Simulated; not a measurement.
# Ti2Co: debugging inputs, part 2 of 2

This session on Ti2Co sets out to alter the input in ways that users do by mistake, and trace each outcome to its cause.

DFT PBEsol, scalar-relativistic, plane waves, PAW. The steps go on from the part before.

The input of step 2, to which the differences refer:

```yaml
crystal:
  lattice:
    - [0.0, 3.365, 3.365]
    - [3.365, 0.0, 3.365]
    - [3.365, 3.365, 0.0]
  atoms:
    - { symbol: Ti, position: [0.125, 0.125, 0.125] }
    - { symbol: Ti, position: [0.625, 0.125, 0.125] }
    - { symbol: Ti, position: [0.125, 0.125, 0.625] }
    - { symbol: Ti, position: [0.125, 0.625, 0.125] }
    - { symbol: Co, position: [0.5, 0.5, 0.5], spin: 0.65 }
    - { symbol: Co, position: [0.75, 0.75, 0.75], spin: 0.65 }
basis:
  ecutwfc: 420
kpoints:
  mp_grid: { grid: [10, 10, 10] }
hamiltonian:
  xc: pbesol
scf:
  occupations: { method: gaussian, width: 0.1 }
output:
  forces: true
  stress: true
  eigenvalues: true
  populations: true
  write_density: true
  write_potential: true
  elf: true
  volumetric_format: npy
magnetization:
  spin_polarized: true
```

### Step 4. Trial 2: the input is changed

The input, input.yaml:

```yaml
crystal:
  lattice:
    - [0.0, 3.365, 3.365]
    - [3.365, 0.0, 3.365]
    - [3.365, 3.365, 0.0]
  atoms:
    - { symbol: Ti, position: [0.125, 0.125, 0.125] }
    - { symbol: Ti, position: [0.625, 0.125, 0.125] }
    - { symbol: Ti, position: [0.125, 0.125, 0.625] }
    - { symbol: Ti, position: [0.125, 0.625, 0.125] }
    - { symbol: Co, position: [0.5, 0.5, 0.5], spin: 0.59 }
    - { symbol: Co, position: [0.75, 0.75, 0.75], spin: 0.59 }
basis:
  ecutwfc: 420
kpoints:
  mp_grid: { grid: [1, 1, 1] }
hamiltonian:
  xc: pbesol
scf:
  occupations: { method: gaussian, width: 0.1 }
output:
  forces: true
  stress: true
  eigenvalues: true
  populations: true
magnetization:
  spin_polarized: true
```

The run is started by

```bash
dft run input.yaml --threads 1 --pin off --max-ram 2560MiB --backend cpu --events-out ev --progress --plain --runs-dir out
```

The log of the run:

```text
Warning: RAYON_NUM_THREADS=1 ignored (pool sized by the plan → 1); use --threads N
Engine: dft, x86_64-unknown-linux-gnu
Pseudopotentials: kind: paw
Pseudopotential: Ti, paw, valence charge 12, recommended cutoff 420 eV (normal), Ti.paw
Pseudopotential: Co, paw, valence charge 17, recommended cutoff 420 eV (normal), Co.paw
Functional definition: PBEsol
  exchange = pbesol_x
  correlation = pbesol_c
Crystal: 6 atoms, lattice volume = 76.205 Å³
Basis set: ecut = 420 eV, 1459 PW (Γ), exchange–correlation on 64×64×64 points (8 copies of the dense FFT grid, shifted against one another)
Bands: 50, of which v1, the nominal top of the filled ones, is band 41 counted from 1 (40 counted from 0)
Symmetry: 48 space group operations
Space group: Fd-3m (ITA 227), of the structure as read, at distance tolerance 4.2e-5 Å
Magnetic group: BNS 227.128 (UNI 1630), of the structure as read, at distance tolerance 4.2e-5 Å
k-points: 1
Non-local potential: Ti, projectors of the file, l = 0: 3, l = 1: 2, l = 2: 3, l = 3: 1
Non-local potential: Co, projectors of the file, l = 0: 3, l = 1: 2, l = 2: 3, l = 3: 1
PAW form: soft (Blöchl's): semilocal exchange-correlation on the pseudo side does not see the compensation charge
PAW frozen core: Ti, regenerated for the run's functional, and the local potential with it (the file was generated under x = pbe(κ = 0.804, μ = 0.2195149727645171), c = pbe(β = 0.06672455060314922))
PAW frozen core: Co, regenerated for the run's functional, and the local potential with it (the file was generated under x = pbe(κ = 0.804, μ = 0.2195149727645171), c = pbe(β = 0.06672455060314922))
PAW one-centre angular grid: Ti, 590 points (default); XC on 64 Gauss nodes
PAW one-centre angular grid: Co, 590 points (default); XC on 64 Gauss nodes
Initial density: superposition of atomic densities (chi_scale 0.1, normalization cell)
Starting moments: Σ|m| = 1.18 μB on 2 of 6 sites
Initial wavefunctions: pseudopotential atomic-orbital guess
Functional: x = pbesol(κ = 0.804, μ = 0.12345679012345678), c = pbesol(β = 0.046)
SCF iter   1: F=—  HF=-20092.444071 eV  |F-HF|=—  |Δ(HF+E_count)|=         —  Δρ=1.64e-1 (↑4.32e-2 ↓1.64e-1)  dr2=2.59e1  dr2_m=5.14e0  M=4.024 μB ∫|m|=4.061 μB  β_m=0.30  ethr=3.10e-3  ⟨swp⟩=9.5  Hψ=333  notcnv=0
Mixer restart at iter 1: flushing history
preconditioner: auto → Resta (q_TF=auto, 2.762 Å⁻¹)  ε∞=24.4  [insulator: Δε(μ)=0.806 eV  Ē_g=5.130 eV  σ=0.100 eV  W_gap=0.71  n_scr=26 (ndim 8)  ℏωp=24.8 eV  f_vac=0.000  D(μ)=18.40/eV (n_scr^D=338)  ε∞_Penn≈24.4]
spin=Collinear: Resta preconditioning applied to the charge; magnetization (m = ρ↑ − ρ↓) channel mixes plain (no charge-response kernel on spin).
SCF iter   2: F=—  HF=-20087.999668 eV  |F-HF|=—  |Δ(HF+E_count)|=         —  Δρ=9.69e-2 (↑9.69e-2 ↓8.68e-2)  dr2=4.25e0  dr2_m=5.41e0  M=4.449 μB ∫|m|=4.556 μB  β_m=0.30  ethr=3.10e-3  ⟨swp⟩=3.0  Hψ=235  notcnv=0  defer=7
Mixer restart at iter 2: flushing history
SCF iter   3: F=—  HF=-20087.428006 eV  |F-HF|=—  |Δ(HF+E_count)|=   5.72e-1  Δρ=6.30e-2 (↑6.30e-2 ↓4.34e-2)  dr2=1.89e0  dr2_m=1.72e0  M=4.017 μB ∫|m|=4.197 μB  β_m=0.51  ethr=3.10e-3  ⟨swp⟩=2.5  Hψ=127  notcnv=0  defer=7
SCF iter   4: F=—  HF=-20088.456255 eV  |F-HF|=—  |Δ(HF+E_count)|=    1.03e0  Δρ=1.14e-2 (↑9.74e-3 ↓1.14e-2)  dr2=1.64e-1  dr2_m=4.32e-2  M=4.000 μB ∫|m|=4.275 μB  β_m=0.63  ethr=2.30e-3  ⟨swp⟩=3.0  Hψ=177  notcnv=0  defer=7
SCF iter   5: F=—  HF=-20088.718978 eV  |F-HF|=—  |Δ(HF+E_count)|=   2.63e-1  Δρ=3.12e-2 (↑6.09e-3 ↓3.12e-2)  dr2=8.90e-1  dr2_m=1.31e-1  M=4.000 μB ∫|m|=4.284 μB  β_m=0.63  ethr=2.00e-4  ⟨swp⟩=2.0  Hψ=172  notcnv=0  defer=7
SCF iter   6: F=—  HF=-20088.893884 eV  |F-HF|=—  |Δ(HF+E_count)|=   1.75e-1  Δρ=2.66e-2 (↑2.66e-2 ↓8.69e-3)  dr2=1.54e-1  dr2_m=1.92e-1  M=4.000 μB ∫|m|=4.328 μB  β_m=0.58  ethr=2.00e-4  ⟨swp⟩=4.0  Hψ=228  notcnv=0  defer=7
SCF iter   7: F=—  HF=-20088.889500 eV  |F-HF|=—  |Δ(HF+E_count)|=         —  Δρ=6.87e-3 (↑6.27e-3 ↓6.87e-3)  dr2=7.89e-3  dr2_m=2.87e-2  M=4.000 μB ∫|m|=4.272 μB  β_m=0.58  ethr=1.87e-4  ⟨swp⟩=2.5  Hψ=211  notcnv=0  defer=6
Mixer restart at iter 7: flushing history
[... 16 lines left out ...]
SCF iter  23: F=—  HF=-20088.912333 eV  |F-HF|=—  |Δ(HF+E_count)|=   6.95e-7  Δρ=5.55e-5 (↑5.55e-5 ↓1.44e-5)  dr2=3.27e-6  dr2_m=3.30e-7  M=-4.000 μB ∫|m|=4.264 μB  β_m=0.96  ethr=4.56e-8  ⟨swp⟩=2.5  Hψ=136  notcnv=0  defer=3
SCF iter  24: F=—  HF=-20088.912333 eV  |F-HF|=—  |Δ(HF+E_count)|=         —  Δρ=7.67e-6 (↑4.21e-6 ↓7.67e-6)  dr2=3.68e-8  dr2_m=8.47e-9  M=-4.000 μB ∫|m|=4.264 μB  ethr=3.99e-9  ⟨swp⟩=2.0  Hψ=131  notcnv=0  defer=3
Mixer restart at iter 24: flushing history
SCF iter  25: F=—  HF=-20088.912333 eV  |F-HF|=—  |Δ(HF+E_count)|=         —  Δρ=2.33e-5 (↑1.52e-5 ↓2.33e-5)  dr2=8.60e-7  dr2_m=1.72e-8  M=4.000 μB ∫|m|=4.264 μB  β_m=0.96  ethr=1.12e-9  ⟨swp⟩=4.0  Hψ=264  notcnv=0
SCF iter  26: F=—  HF=-20088.912333 eV  |F-HF|=—  |Δ(HF+E_count)|=   2.89e-7  Δρ=4.97e-5 (↑4.97e-5 ↓4.67e-5)  dr2=3.89e-6  dr2_m=1.06e-8  M=4.000 μB ∫|m|=4.264 μB  β_m=0.63  ethr=1.05e-9  ⟨swp⟩=2.0  Hψ=199  notcnv=0  recentre
SCF iter  27: F=—  HF=-20088.912333 eV  |F-HF|=—  |Δ(HF+E_count)|=   2.48e-7  Δρ=9.67e-6 (↑2.61e-6 ↓9.67e-6)  dr2=1.13e-7  dr2_m=1.11e-8  M=4.000 μB ∫|m|=4.264 μB  β_m=0.81  ethr=1.05e-9  ⟨swp⟩=2.5  Hψ=186  notcnv=0
SCF iter  28: F=—  HF=-20088.912333 eV  |F-HF|=—  |Δ(HF+E_count)|=   4.29e-8  Δρ=1.13e-5 (↑5.65e-6 ↓1.13e-5)  dr2=1.89e-7  dr2_m=6.12e-9  M=4.000 μB ∫|m|=4.264 μB  β_m=0.78  ethr=1.38e-10  ⟨swp⟩=2.5  Hψ=138  notcnv=0
SCF iter  29: F=—  HF=-20088.912333 eV  |F-HF|=—  |Δ(HF+E_count)|=   3.08e-8  Δρ=7.73e-6 (↑3.66e-6 ↓7.73e-6)  dr2=8.47e-8  dr2_m=3.14e-9  M=4.000 μB ∫|m|=4.264 μB  β_m=0.89  ethr=1.38e-10  ⟨swp⟩=2.0  Hψ=120  notcnv=0
SCF iter  30: F=—  HF=-20088.912333 eV  |F-HF|=—  |Δ(HF+E_count)|=   1.43e-8  Δρ=7.87e-6 (↑3.55e-6 ↓7.87e-6)  dr2=1.01e-7  dr2_m=3.33e-9  M=4.000 μB ∫|m|=4.264 μB  β_m=0.87  ethr=1.03e-10  ⟨swp⟩=2.0  Hψ=117  notcnv=0
SCF iter  31: F=-20088.912333 eV  HF=-20088.912333 eV  |F-HF|=1.03e-9  |Δ(HF+E_count)|=   4.23e-9  Δρ=7.54e-7 (↑4.33e-7 ↓7.54e-7)  dr2=1.19e-9  dr2_m=2.03e-11  M=4.000 μB ∫|m|=4.264 μB  ethr=1.03e-10  ⟨swp⟩=6.0  Hψ=305  notcnv=0
SCF 1 converged in 31 iterations: F = -20088.912333 eV  dr2 = 1.19e-9
SCF converged after 31 iterations
Magnetization: 4.0000 μB (43.0000 up, 39.0000 down)
Absolute magnetization: 4.2635 μB (∫|ρ↑−ρ↓|, with the PAW one-centre terms)
Spin contamination: 0.0604 ħ² per cell (⟨S²⟩ above its minimum at these occupations)
Per-site moments (μB) at R_I (Å): [(0.3586554726318589, 0.981508406460752), (0.3586554726318585, 0.981508406460752), (0.3586554726318587, 0.981508406460752), (0.35865547263185854, 0.981508406460752), (1.1886557197227703, 1.1509206245156731), (1.1886557197227705, 1.1509206245156731)]
Free energy (F): -20088.912333 eV
Harris-Foulkes:  -20088.912333 eV  (|F-HF|=1.03e-9)
Internal energy: -20088.838413 eV  (E = F + TS)
E sigma→0 (E₀):  -20088.875373 eV
Entropy (-TS):   -0.073920 eV (-12.320 meV/atom)
Fermi energy:    17.123840 eV
--- Per-component energies (eV) ---
  E_band       = -919.652396
  E_kinetic    = 2028.141589
  E_local      = -8996.040083  (includes V_loc(G=0)·N_el)
  E_nonlocal   = 970.913419
  E_hartree    = 3834.273356
  E_xc         = -710.205510
  E_vxc        = -905.743897  (∫ρ·V_xc dr)
  E_paw        = -7072.049530  (= ΣΔE_a)
  E_vpaw       = -1685.472753  (= ΣTr[D̂ρ^β])
  E_aug_tail   = 0.000563  (compensation charges beyond the density's cutoff)
  E_ewald      = -10144.806592
  E_core_change = 0.934376  (= ΣΔE_core)
  E_smearing   = -0.073920  (= −TS)
  E_closure    = -0.000000  (closes the sum)
  Σ components = -20088.912333   (vs F -20088.912333, Δ=0.00e0)
--- Forces (eV/Å), atoms counted from 1 ---
  atom   1  Ti     0.00000000    -0.00000000     0.00000000
  atom   2  Ti    -0.00000000    -0.00000000    -0.00000000
  atom   3  Ti     0.00000000    -0.00000000    -0.00000000
  atom   4  Ti    -0.00000000     0.00000000     0.00000000
  atom   5  Co     0.00000000    -0.00000000    -0.00000000
  atom   6  Co    -0.00000000     0.00000000    -0.00000000
  max |Σ_I F_I| component: 7.51e-25 eV/Å
--- Stress (GPa, compression-positive) ---
      -18.822270      -0.000000       0.000000
       -0.000000     -18.822270       0.000000
        0.000000       0.000000     -18.822270
  P = ⅓ Tr σ = -18.8223 GPa (-188.223 kbar)
--- Band table (eV) ---
  k-point 0 ↑: bands = ["-77.4880", "-77.4838", "-40.9259", "-40.9259", "-40.9259", "-40.9097", "-40.9097", "-40.9097", "-38.5534", "-37.8192", "-37.8192", "-37.8192", "-16.8030", "-15.3277", "-15.3277", "-15.3277", "-14.8397", "-14.8397", "-13.7322", "-13.7322", "-13.7322", "-13.5372", "-13.5372", "-13.5372", "10.3504", "13.1646", "14.3415", "14.3415", "14.3415", "14.8490", "14.8490", "14.8490", "15.1949", "15.1949", "15.5889", "15.5889", "15.5889", "15.8338", "15.8338", "16.9997", "16.9997", "16.9997", "17.1133", "17.1133", "21.3616", "21.4613", "21.4613", "21.4613", "21.6377", "21.6377"]
  k-point 0 ↓: bands = ["-76.0950", "-76.0906", "-39.5663", "-39.5663", "-39.5663", "-39.5489", "-39.5489", "-39.5489", "-38.2006", "-37.4710", "-37.4710", "-37.4710", "-16.4339", "-14.9654", "-14.9654", "-14.9654", "-14.4789", "-14.4789", "-13.3898", "-13.3898", "-13.3898", "-13.1901", "-13.1901", "-13.1901", "10.4460", "13.4295", "14.9709", "14.9709", "14.9709", "15.0595", "15.0595", "15.0595", "16.0309", "16.0309", "16.6288", "16.6288", "16.6288", "16.6662", "16.6662", "17.8952", "17.8952", "17.9382", "17.9382", "17.9382", "21.5544", "21.6704", "21.6704", "21.6704", "21.9315", "21.9315"]
--- Löwdin populations: 6 sites ---
  site symbol       q [e]    m [muB]
     0     Ti     12.0022     0.4734
     1     Ti     12.0022     0.4734
     2     Ti     12.0022     0.4734
     3     Ti     12.0022     0.4734
     4     Co     16.4742     1.1550
     5     Co     16.4742     1.1550
  spilling = 0.012716 (of n_electrons = 82.000000)
```

It took 4.3 s on 1 thread of Intel Xeon at 2.70GHz, shared host; peak memory 0.36 GiB.

**Diagnosis.** The run finishes without an error. The fault is one k-point for a metal. One point can't sample a Fermi surface. It gives an energy at zero smearing 1.72 eV per atom below the sound run's, a pressure of -18.8 GPa against 16.0 and site moments Ti +0.36 (×4), Co +1.19 (×2) μB against Co +0.54 (×2). Remedy: a converged mesh.

### Step 5. Trial 3

The input, input.yaml:

```yaml
crystal:
  lattice:
    - [0.0, 3.365, 3.365]
    - [3.365, 0.0, 3.365]
    - [3.365, 3.365, 0.0]
  atoms:
    - { symbol: Ti, position: [0.125, 0.125, 0.125] }
    - { symbol: Ti, position: [0.625, 0.125, 0.125] }
    - { symbol: Ti, position: [0.125, 0.125, 0.625] }
    - { symbol: Ti, position: [0.125, 0.625, 0.125] }
    - { symbol: Co, position: [0.5, 0.5, 0.5], spin: 0.59 }
    - { symbol: Co, position: [0.75, 0.75, 0.75], spin: 0.59 }
basis:
  ecutwfc: 420
kpoints:
  mp_grid: { grid: [10, 10, 10] }
hamiltonian:
  xc: pbesol
scf:
  occupations: { method: fixed }
output:
  forces: true
  stress: true
  eigenvalues: true
  populations: true
magnetization:
  spin_polarized: true
```

The run is started by

```bash
dft run input.yaml --threads 1 --pin off --max-ram 2560MiB --backend cpu --events-out ev --progress --plain --runs-dir out
```

The log of the run:

```text
Error: inconsistent input (scf.occupations.method, magnetization): a σ = 0 step fill (method: fixed, or a smearing width below the step floor) with no hard lock on the total moment puts the same N_el/2 bands in each spin channel, which gives a total moment of zero, but the starting moments sum to +1.1800 μB; make the starting moments (crystal.atoms[].spin / magnetization.per_species / magnetization.initial_magnetization) sum to zero, or set magnetization.spin_locking.lock_magnetization: hard with an even integer magnetization.initial_magnetization, or use a smearing method with a finite width, such as fermi_dirac
```

It took 0.17 s on 1 thread of Intel Xeon at 2.70GHz, shared host; peak memory 0.089 GiB.

Cause: The program refused the input before any cycle. The fault is fixed occupations on a metal. Without a lock, fixed occupations put as many bands into one spin channel as into the other, which a net moment or an odd electron count rules out, and in a metal no fixed count holds at every k-point. Remedy: a smearing.

### Step 6. Trial 4: an altered input

input.yaml: that of step 2 with these lines changed.

```diff
@@ -10,4 +10,4 @@
     - { symbol: Ti, position: [0.125, 0.625, 0.125] }
-    - { symbol: Co, position: [0.5, 0.5, 0.5], spin: 0.65 }
-    - { symbol: Co, position: [0.75, 0.75, 0.75], spin: 0.65 }
+    - { symbol: Co, position: [0.5, 0.5, 0.5], spin: 0.59 }
+    - { symbol: Co, position: [0.75, 0.75, 0.75], spin: 0.59 }
 basis:
@@ -25,7 +25,5 @@
   populations: true
-  write_density: true
-  write_potential: true
-  elf: true
-  volumetric_format: npy
 magnetization:
   spin_polarized: true
+magnetisation:
+  spin_polarized: true
```

The run is started by

```bash
dft run input.yaml --threads 1 --pin off --max-ram 2560MiB --backend cpu --events-out ev --progress --plain --runs-dir out
```

The log of the run:

```text
Error: YAML parse error: error: line 28 column 1: unknown field `magnetisation`, expected one of crystal, accuracy, basis, kpoints, hamiltonian, magnetization, projection, total_charge, correlation, batch, efield, external_charges, scf, relax, neb, saddle, md, ramp, phonons, dielectric, real_time, elastic, magnetic_configurations, gw, evaluate, workflow, output, checkpoint, execution
  --> <input>:28:1
   |
26 | magnetization:
27 |   spin_polarized: true
28 | magnetisation:
   | ^ unknown field `magnetisation`, expected one of crystal, accuracy, basis, kpoints, hamiltonian, magnetization, projection, total_charge, correlation, batch, efield, external_charges, scf, relax, neb, saddle, md, ramp, phonons, dielectric, real_time, elastic, magnetic_configurations, gw, evaluate, workflow, output, checkpoint, execution
29 |   spin_polarized: true
30 | checkpoint: { write: ck, compress: false, write_wavefunctions: fa…
   |
```

Run time: 0.03 s. Hardware: 1 thread of Intel Xeon at 2.70GHz, shared host; peak memory 0.027 GiB.

What went wrong: The input was turned down. The fault is a key that the program doesn't know. The parser takes only the keys that it knows. Remedy: the key removed, its setting being given under the right name.

### Step 7. Results

The summary covers parts 1 to 2.

| quantity | value |
| --- | --- |
| trial 1 | two atoms' positions swapped: converged, wrong result |
| trial 2 | one k-point for a metal: converged, wrong result |
| trial 3 | fixed occupations on a metal: refused |
| trial 4 | a key that the program doesn't know: refused |

The listed cell is far from this method's equilibrium (16.0 GPa, forces up to 0.00 eV/Å), so its values are not those of the relaxed crystal. Of the 4 altered inputs in this session: 2 refused and 2 finished with a wrong result. Those that finish are the dangerous kind: their numbers look like results, and only the log's warnings or a comparison with a sound run give them away.
